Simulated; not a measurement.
# BAsH6: Born-Oppenheimer dynamics

Aim: follow BAsH6 for 50 steps at constant energy (500 K) and see how far bonds stretch and how energy moves between motion and potential.

The runs use an electronic-structure code, Gaussian basis; revPBE/6-31G* with D4 dispersion.

## 1. Structure used throughout

An earlier PBE0-D4 in a triple-zeta def2 set relaxation fixed the geometry.

8 atoms, charge 0, spin multiplicity 1.

Atoms are counted from 1 here; the program's logs count them from 0.

Bond lengths: B1–As2 2.049 Å, B1–H3 1.207 Å, B1–H4 1.207 Å, B1–H5 1.207 Å, As2–H6 1.507 Å, As2–H7 1.507 Å, As2–H8 1.507 Å. Angles: As2–B1–H3 102.7°, As2–B1–H4 102.6°, As2–B1–H5 102.6°, H3–B1–H4 115.4°, H3–B1–H5 115.4°, H4–B1–H5 115.3°, B1–As2–H6 118.8°, B1–As2–H7 118.8°, B1–As2–H8 118.7°, H6–As2–H7 98.8°, H6–As2–H8 98.8°, H7–As2–H8 98.8°.

## 2. The run

in.yaml

```yaml
crystal:
  periodic: [false, false, false]
  atoms:
    - {symbol: B, position_ang: [-0.625364, 0.179003, -1.004078]}
    - {symbol: As, position_ang: [0.463822, -0.139875, 0.702010]}
    - {symbol: H, position_ang: [-1.733568, -0.172438, -0.679931]}
    - {symbol: H, position_ang: [-0.071566, -0.531797, -1.807137]}
    - {symbol: H, position_ang: [-0.491115, 1.364901, -1.184472]}
    - {symbol: H, position_ang: [0.073970, 0.593189, 1.959594]}
    - {symbol: H, position_ang: [0.540872, -1.535702, 1.264743]}
    - {symbol: H, position_ang: [1.935149, 0.185618, 0.693471]}
basis:
  gaussian: {orbitals: "6-31G*"}
hamiltonian: {xc: {name: revPBE}, dispersion: d4}
md: {timestep: 0.5 fs, n_steps: 50, ensemble: nve, temperature: 500, initial_velocities: maxwell_boltzmann, seed: 891}
```

Command:

```sh
$ dft run in.yaml --threads 4 --pin off --events-out ev --progress --plain --max-ram 10444MiB
```

Output:

```text
Functional definition: revPBE
  name "revPBE"
  cite "Zhang & Yang, Phys. Rev. Lett. 80, 890 (1998) doi:10.1103/PhysRevLett.80.890"
  cite "Perdew, Burke & Ernzerhof, Phys. Rev. Lett. 77, 3865 (1996) doi:10.1103/PhysRevLett.77.3865"
  parameter kappa = 1.245
  parameter beta = 0.06672455060314922
  exchange = pbe_x(kappa = kappa, mu = beta*pi^2/3)
  correlation = pbe_c(beta = beta)
792 factors; their error is unknown
mean field evaluation 1: about -61598.1746 eV, gradient 3.4e1 eV
mean field evaluation 2: about -61594.0097 eV, gradient 4.7e1 eV
mean field evaluation 4: about -61601.6481 eV, gradient 1.6e0 eV
mean field evaluation 8: about -61601.5863 eV, gradient 4.3e-2 eV
mean field -61601.58626138 eV, -2263.8165400508 hartree, gradient 4.9e-5 eV, S^2 0.000000; 0 other end points of the search recorded, 0 dependent functions left out
the calculation of the forces begins
reference -61601.58629991 eV, -2263.8165414669 hartree; 22, 22 occupied and 40, 40 virtual orbitals, 792 factors
md step     0: t =     0.00 fs  T =   500.0 K  F+E_penalty+E_count = -61601.95464130 eV  E_kin = 0.387780 eV  conserved = -61601.56686130 eV  (22 SCF iters)
these checks for a lower state are left out or cut short: starts, cluster_reference, orbital_swaps, neighbouring_geometries, increment
792 factors; their error is unknown
mean field evaluation 16: about -61601.6508 eV, gradient 2.1e-3 eV
mean field -61601.58169943 eV, -2263.8163724022 hartree, gradient 1.8e-5 eV, S^2 0.000000; 0 other end points of the search recorded, 0 dependent functions left out
the calculation of the forces begins
reference -61601.58173802 eV, -2263.8163738203 hartree; 22, 22 occupied and 40, 40 virtual orbitals, 792 factors
md step     1: t =     0.50 fs  T =   494.3 K  F+E_penalty+E_count = -61601.95006814 eV  E_kin = 0.383334 eV  conserved = -61601.56673366 eV  (25 SCF iters, 3 dispersion substeps)
these checks for a lower state are left out or cut short: starts, cluster_reference, orbital_swaps, neighbouring_geometries, increment
792 factors; their error is unknown
mean field -61601.56345809 eV, -2263.8157020454 hartree, gradient 1.9e-5 eV, S^2 0.000000; 0 other end points of the search recorded, 0 dependent functions left out
the calculation of the forces begins
reference -61601.56349675 eV, -2263.8157034660 hartree; 22, 22 occupied and 40, 40 virtual orbitals, 792 factors
md step     2: t =     1.00 fs  T =   471.2 K  F+E_penalty+E_count = -61601.93189236 eV  E_kin = 0.365433 eV  conserved = -61601.56645911 eV  (25 SCF iters, 3 dispersion substeps)
[... from here on, the SCF cycles and remarks between the steps are left out ...]
md step     3: t =     1.50 fs  T =   435.9 K  F+E_penalty+E_count = -61601.90420270 eV  E_kin = 0.338080 eV  conserved = -61601.56612234 eV  (25 SCF iters, 3 dispersion substeps)
md step     4: t =     2.00 fs  T =   395.0 K  F+E_penalty+E_count = -61601.87213387 eV  E_kin = 0.306331 eV  conserved = -61601.56580316 eV  (26 SCF iters, 3 dispersion substeps)
md step     5: t =     2.50 fs  T =   354.6 K  F+E_penalty+E_count = -61601.84057143 eV  E_kin = 0.275014 eV  conserved = -61601.56555719 eV  (25 SCF iters, 3 dispersion substeps)
md step     6: t =     3.00 fs  T =   319.6 K  F+E_penalty+E_count = -61601.81326168 eV  E_kin = 0.247852 eV  conserved = -61601.56540988 eV  (25 SCF iters, 3 dispersion substeps)
md step     7: t =     3.50 fs  T =   292.8 K  F+E_penalty+E_count = -61601.79246666 eV  E_kin = 0.227108 eV  conserved = -61601.56535857 eV  (26 SCF iters, 3 dispersion substeps)
md step     8: t =     4.00 fs  T =   275.5 K  F+E_penalty+E_count = -61601.77902151 eV  E_kin = 0.213640 eV  conserved = -61601.56538129 eV  (25 SCF iters, 3 dispersion substeps)
md step     9: t =     4.50 fs  T =   267.1 K  F+E_penalty+E_count = -61601.77261897 eV  E_kin = 0.207168 eV  conserved = -61601.56545073 eV  (26 SCF iters, 3 dispersion substeps)
md step    10: t =     5.00 fs  T =   266.4 K  F+E_penalty+E_count = -61601.77218969 eV  E_kin = 0.206644 eV  conserved = -61601.56554520 eV  (27 SCF iters, 3 dispersion substeps)
md step    11: t =     5.50 fs  T =   271.5 K  F+E_penalty+E_count = -61601.77623214 eV  E_kin = 0.210577 eV  conserved = -61601.56565521 eV  (27 SCF iters, 3 dispersion substeps)
md step    12: t =     6.00 fs  T =   280.1 K  F+E_penalty+E_count = -61601.78299073 eV  E_kin = 0.217209 eV  conserved = -61601.56578146 eV  (27 SCF iters, 3 dispersion substeps)
md step    13: t =     6.50 fs  T =   289.6 K  F+E_penalty+E_count = -61601.79049252 eV  E_kin = 0.224566 eV  conserved = -61601.56592648 eV  (27 SCF iters, 3 dispersion substeps)
md step    14: t =     7.00 fs  T =   297.2 K  F+E_penalty+E_count = -61601.79654210 eV  E_kin = 0.230458 eV  conserved = -61601.56608426 eV  (27 SCF iters, 3 dispersion substeps)
md step    15: t =     7.50 fs  T =   299.9 K  F+E_penalty+E_count = -61601.79883726 eV  E_kin = 0.232608 eV  conserved = -61601.56622955 eV  (27 SCF iters, 3 dispersion substeps)
md step    16: t =     8.00 fs  T =   295.4 K  F+E_penalty+E_count = -61601.79537841 eV  E_kin = 0.229065 eV  conserved = -61601.56631334 eV  (27 SCF iters, 3 dispersion substeps)
md step    17: t =     8.50 fs  T =   282.3 K  F+E_penalty+E_count = -61601.78522159 eV  E_kin = 0.218946 eV  conserved = -61601.56627557 eV  (42 SCF iters, 3 dispersion substeps)
md step    18: t =     9.00 fs  T =   262.1 K  F+E_penalty+E_count = -61601.76937357 eV  E_kin = 0.203301 eV  conserved = -61601.56607269 eV  (26 SCF iters, 3 dispersion substeps)
md step    19: t =     9.50 fs  T =   239.4 K  F+E_penalty+E_count = -61601.75137457 eV  E_kin = 0.185655 eV  conserved = -61601.56571969 eV  (26 SCF iters, 3 dispersion substeps)
md step    20: t =    10.00 fs  T =   221.3 K  F+E_penalty+E_count = -61601.73696020 eV  E_kin = 0.171641 eV  conserved = -61601.56531887 eV  (25 SCF iters, 3 dispersion substeps)
md step    21: t =    10.50 fs  T =   215.8 K  F+E_penalty+E_count = -61601.73242900 eV  E_kin = 0.167390 eV  conserved = -61601.56503947 eV  (25 SCF iters, 3 dispersion substeps)
md step    22: t =    11.00 fs  T =   228.3 K  F+E_penalty+E_count = -61601.74207587 eV  E_kin = 0.177040 eV  conserved = -61601.56503564 eV  (26 SCF iters, 3 dispersion substeps)
md step    23: t =    11.50 fs  T =   258.6 K  F+E_penalty+E_count = -61601.76591298 eV  E_kin = 0.200564 eV  conserved = -61601.56534927 eV  (25 SCF iters, 3 dispersion substeps)
md step    24: t =    12.00 fs  T =   300.7 K  F+E_penalty+E_count = -61601.79907568 eV  E_kin = 0.233200 eV  conserved = -61601.56587555 eV  (26 SCF iters, 3 dispersion substeps)
md step    25: t =    12.50 fs  T =   344.2 K  F+E_penalty+E_count = -61601.83339730 eV  E_kin = 0.266975 eV  conserved = -61601.56642256 eV  (25 SCF iters, 3 dispersion substeps)
md step    26: t =    13.00 fs  T =   378.4 K  F+E_penalty+E_count = -61601.86030032 eV  E_kin = 0.293488 eV  conserved = -61601.56681231 eV  (25 SCF iters, 3 dispersion substeps)
md step    27: t =    13.50 fs  T =   395.3 K  F+E_penalty+E_count = -61601.87352954 eV  E_kin = 0.306579 eV  conserved = -61601.56695040 eV  (25 SCF iters, 3 dispersion substeps)
md step    28: t =    14.00 fs  T =   391.8 K  F+E_penalty+E_count = -61601.87067066 eV  E_kin = 0.303834 eV  conserved = -61601.56683680 eV  (25 SCF iters, 3 dispersion substeps)
md step    29: t =    14.50 fs  T =   369.7 K  F+E_penalty+E_count = -61601.85323845 eV  E_kin = 0.286700 eV  conserved = -61601.56653851 eV  (25 SCF iters, 3 dispersion substeps)
md step    30: t =    15.00 fs  T =   334.7 K  F+E_penalty+E_count = -61601.82569674 eV  E_kin = 0.259543 eV  conserved = -61601.56615372 eV  (26 SCF iters, 3 dispersion substeps)
md step    31: t =    15.50 fs  T =   294.2 K  F+E_penalty+E_count = -61601.79392850 eV  E_kin = 0.228147 eV  conserved = -61601.56578199 eV  (26 SCF iters, 3 dispersion substeps)
md step    32: t =    16.00 fs  T =   255.5 K  F+E_penalty+E_count = -61601.76363475 eV  E_kin = 0.198135 eV  conserved = -61601.56549983 eV  (25 SCF iters, 3 dispersion substeps)
md step    33: t =    16.50 fs  T =   224.1 K  F+E_penalty+E_count = -61601.73911571 eV  E_kin = 0.173770 eV  conserved = -61601.56534576 eV  (26 SCF iters, 3 dispersion substeps)
md step    34: t =    17.00 fs  T =   202.9 K  F+E_penalty+E_count = -61601.72271287 eV  E_kin = 0.157393 eV  conserved = -61601.56531953 eV  (26 SCF iters, 3 dispersion substeps)
md step    35: t =    17.50 fs  T =   192.7 K  F+E_penalty+E_count = -61601.71483704 eV  E_kin = 0.149444 eV  conserved = -61601.56539305 eV  (26 SCF iters, 3 dispersion substeps)
md step    36: t =    18.00 fs  T =   191.9 K  F+E_penalty+E_count = -61601.71436098 eV  E_kin = 0.148834 eV  conserved = -61601.56552712 eV  (26 SCF iters, 3 dispersion substeps)
md step    37: t =    18.50 fs  T =   197.9 K  F+E_penalty+E_count = -61601.71917755 eV  E_kin = 0.153489 eV  conserved = -61601.56568806 eV  (27 SCF iters, 3 dispersion substeps)
md step    38: t =    19.00 fs  T =   207.4 K  F+E_penalty+E_count = -61601.72671522 eV  E_kin = 0.160858 eV  conserved = -61601.56585714 eV  (25 SCF iters, 3 dispersion substeps)
md step    39: t =    19.50 fs  T =   216.9 K  F+E_penalty+E_count = -61601.73426857 eV  E_kin = 0.168241 eV  conserved = -61601.56602785 eV  (26 SCF iters, 3 dispersion substeps)
md step    40: t =    20.00 fs  T =   223.0 K  F+E_penalty+E_count = -61601.73915369 eV  E_kin = 0.172958 eV  conserved = -61601.56619598 eV  (26 SCF iters, 3 dispersion substeps)
md step    41: t =    20.50 fs  T =   222.4 K  F+E_penalty+E_count = -61601.73881939 eV  E_kin = 0.172472 eV  conserved = -61601.56634715 eV  (25 SCF iters, 3 dispersion substeps)
md step    42: t =    21.00 fs  T =   212.3 K  F+E_penalty+E_count = -61601.73110639 eV  E_kin = 0.164661 eV  conserved = -61601.56644580 eV  (26 SCF iters, 3 dispersion substeps)
md step    43: t =    21.50 fs  T =   191.3 K  F+E_penalty+E_count = -61601.71481463 eV  E_kin = 0.148379 eV  conserved = -61601.56643575 eV  (25 SCF iters, 3 dispersion substeps)
md step    44: t =    22.00 fs  T =   160.3 K  F+E_penalty+E_count = -61601.69055334 eV  E_kin = 0.124294 eV  conserved = -61601.56625974 eV  (26 SCF iters, 3 dispersion substeps)
md step    45: t =    22.50 fs  T =   123.3 K  F+E_penalty+E_count = -61601.66154557 eV  E_kin = 0.095644 eV  conserved = -61601.56590179 eV  (26 SCF iters, 3 dispersion substeps)
md step    46: t =    23.00 fs  T =    88.1 K  F+E_penalty+E_count = -61601.63376338 eV  E_kin = 0.068334 eV  conserved = -61601.56542970 eV  (26 SCF iters, 3 dispersion substeps)
md step    47: t =    23.50 fs  T =    64.2 K  F+E_penalty+E_count = -61601.61477876 eV  E_kin = 0.049774 eV  conserved = -61601.56500450 eV  (27 SCF iters, 3 dispersion substeps)
md step    48: t =    24.00 fs  T =    59.9 K  F+E_penalty+E_count = -61601.61126411 eV  E_kin = 0.046444 eV  conserved = -61601.56481992 eV  (26 SCF iters, 3 dispersion substeps)
md step    49: t =    24.50 fs  T =    78.8 K  F+E_penalty+E_count = -61601.62607796 eV  E_kin = 0.061086 eV  conserved = -61601.56499156 eV  (26 SCF iters, 3 dispersion substeps)
these checks for a lower state are left out or cut short: starts, cluster_reference, orbital_swaps, neighbouring_geometries, increment
792 factors; their error is unknown
mean field evaluation 384: about -61601.2941 eV, gradient 2.3e-5 eV
mean field -61601.29414129 eV, -2263.8058048355 hartree, gradient 2.3e-5 eV, S^2 0.000000; 0 other end points of the search recorded, 0 dependent functions left out
the calculation of the forces begins
reference -61601.29417983 eV, -2263.8058062517 hartree; 22, 22 occupied and 40, 40 virtual orbitals, 792 factors
792 factors; their error is unknown
mean field -61601.29414129 eV, -2263.8058048355 hartree, gradient 2.3e-5 eV, S^2 0.000000; 1 other end points of the search recorded, 0 dependent functions left out
the calculation of the forces begins
reference -61601.29417983 eV, -2263.8058062517 hartree; 22, 22 occupied and 40, 40 virtual orbitals, 792 factors
md step    50: t =    25.00 fs  T =   117.4 K  F+E_penalty+E_count = -61601.65655886 eV  E_kin = 0.091083 eV  conserved = -61601.56547597 eV  (39 SCF iters, 3 dispersion substeps)
Total energy: -61601.65659740 eV, -2263.8191248518 hartree
Atom 0 at    -0.669439     0.186459    -1.084680 Å, force     0.431544    -2.242137     0.225418 eV/Å
Atom 1 at     0.478052    -0.126810     0.710086 Å, force    -0.299061    -0.867763     0.637482 eV/Å
Atom 2 at    -1.663539    -0.282659    -0.609366 Å, force    -0.433533    -0.356300     0.365839 eV/Å
Atom 3 at    -0.099107    -0.651658    -1.809071 Å, force    -0.073413     0.661813     0.207027 eV/Å
Atom 4 at    -0.827802     1.283967    -1.317283 Å, force     0.271591     2.042993    -0.608197 eV/Å
Atom 5 at     0.091967     0.294551     2.145967 Å, force    -0.100040     0.278790    -0.309536 eV/Å
Atom 6 at     0.182862    -1.617511     1.054376 Å, force     0.297072     0.422697    -0.214859 eV/Å
Atom 7 at     1.984334    -0.173947     1.045786 Å, force    -0.094161     0.059906    -0.303175 eV/Å
Dipole moment:     0.369841    -0.076768     0.570421 e Å
```

Wall time 22 s (4 threads of Arm Neoverse V1, shared host).

## 3. The trajectory

Every 4 steps, with energies from the start:

```tsv
time (fs)	T (K)	potential (meV)	conserved (meV)	B1–H5 (Å)
0.0	500	0.0	0.00	1.207
2.0	395	82.5	1.06	1.287
4.0	275	175.6	1.48	1.321
6.0	280	171.6	1.08	1.291
8.0	295	159.3	0.55	1.211
10.0	221	217.7	1.54	1.138
12.0	301	155.6	0.98	1.142
14.0	392	84.0	0.02	1.219
16.0	255	191.0	1.36	1.294
18.0	192	240.3	1.33	1.313
20.0	223	215.5	0.66	1.263
22.0	160	264.1	0.60	1.176
24.0	60	343.4	2.04	1.125
```

Positions (Å) and forces (eV/Å) at 25.0 fs:

```xyz
8

B    -0.669    0.186   -1.085    0.432   -2.242    0.225
As    0.478   -0.127    0.710   -0.299   -0.868    0.637
H    -1.664   -0.283   -0.609   -0.434   -0.356    0.366
H    -0.099   -0.652   -1.809   -0.073    0.662    0.207
H    -0.828    1.284   -1.317    0.272    2.043   -0.608
H     0.092    0.295    2.146   -0.100    0.279   -0.310
H     0.183   -1.618    1.054    0.297    0.423   -0.215
H     1.984   -0.174    1.046   -0.094    0.060   -0.303
```

## 4. Summary of results

| quantity | value |
| --- | --- |
| length | 50 steps of 0.5 fs |
| temperature, first and last frame | 500, 117 K |
| temperature, second half | mean 221 K, from 60 to 395 K |
| swing of the potential | 343 meV |
| largest change of the conserved energy | 2.04 meV |
| range of B1–H5 | 1.125 to 1.321 Å |

In words: From 500 K at the start the temperature swings between 60 and 500 K: with 8 atoms it has no steady value yet; starting near a minimum, about half of the kinetic energy flows into the potential. The conserved energy moves by 2.04 meV, 0.6 % of the potential's swing, so the step is short enough for this stretch. B1–H5 swings most, by 0.20 Å; no bond breaks. A run of 25 fs gives no averages.
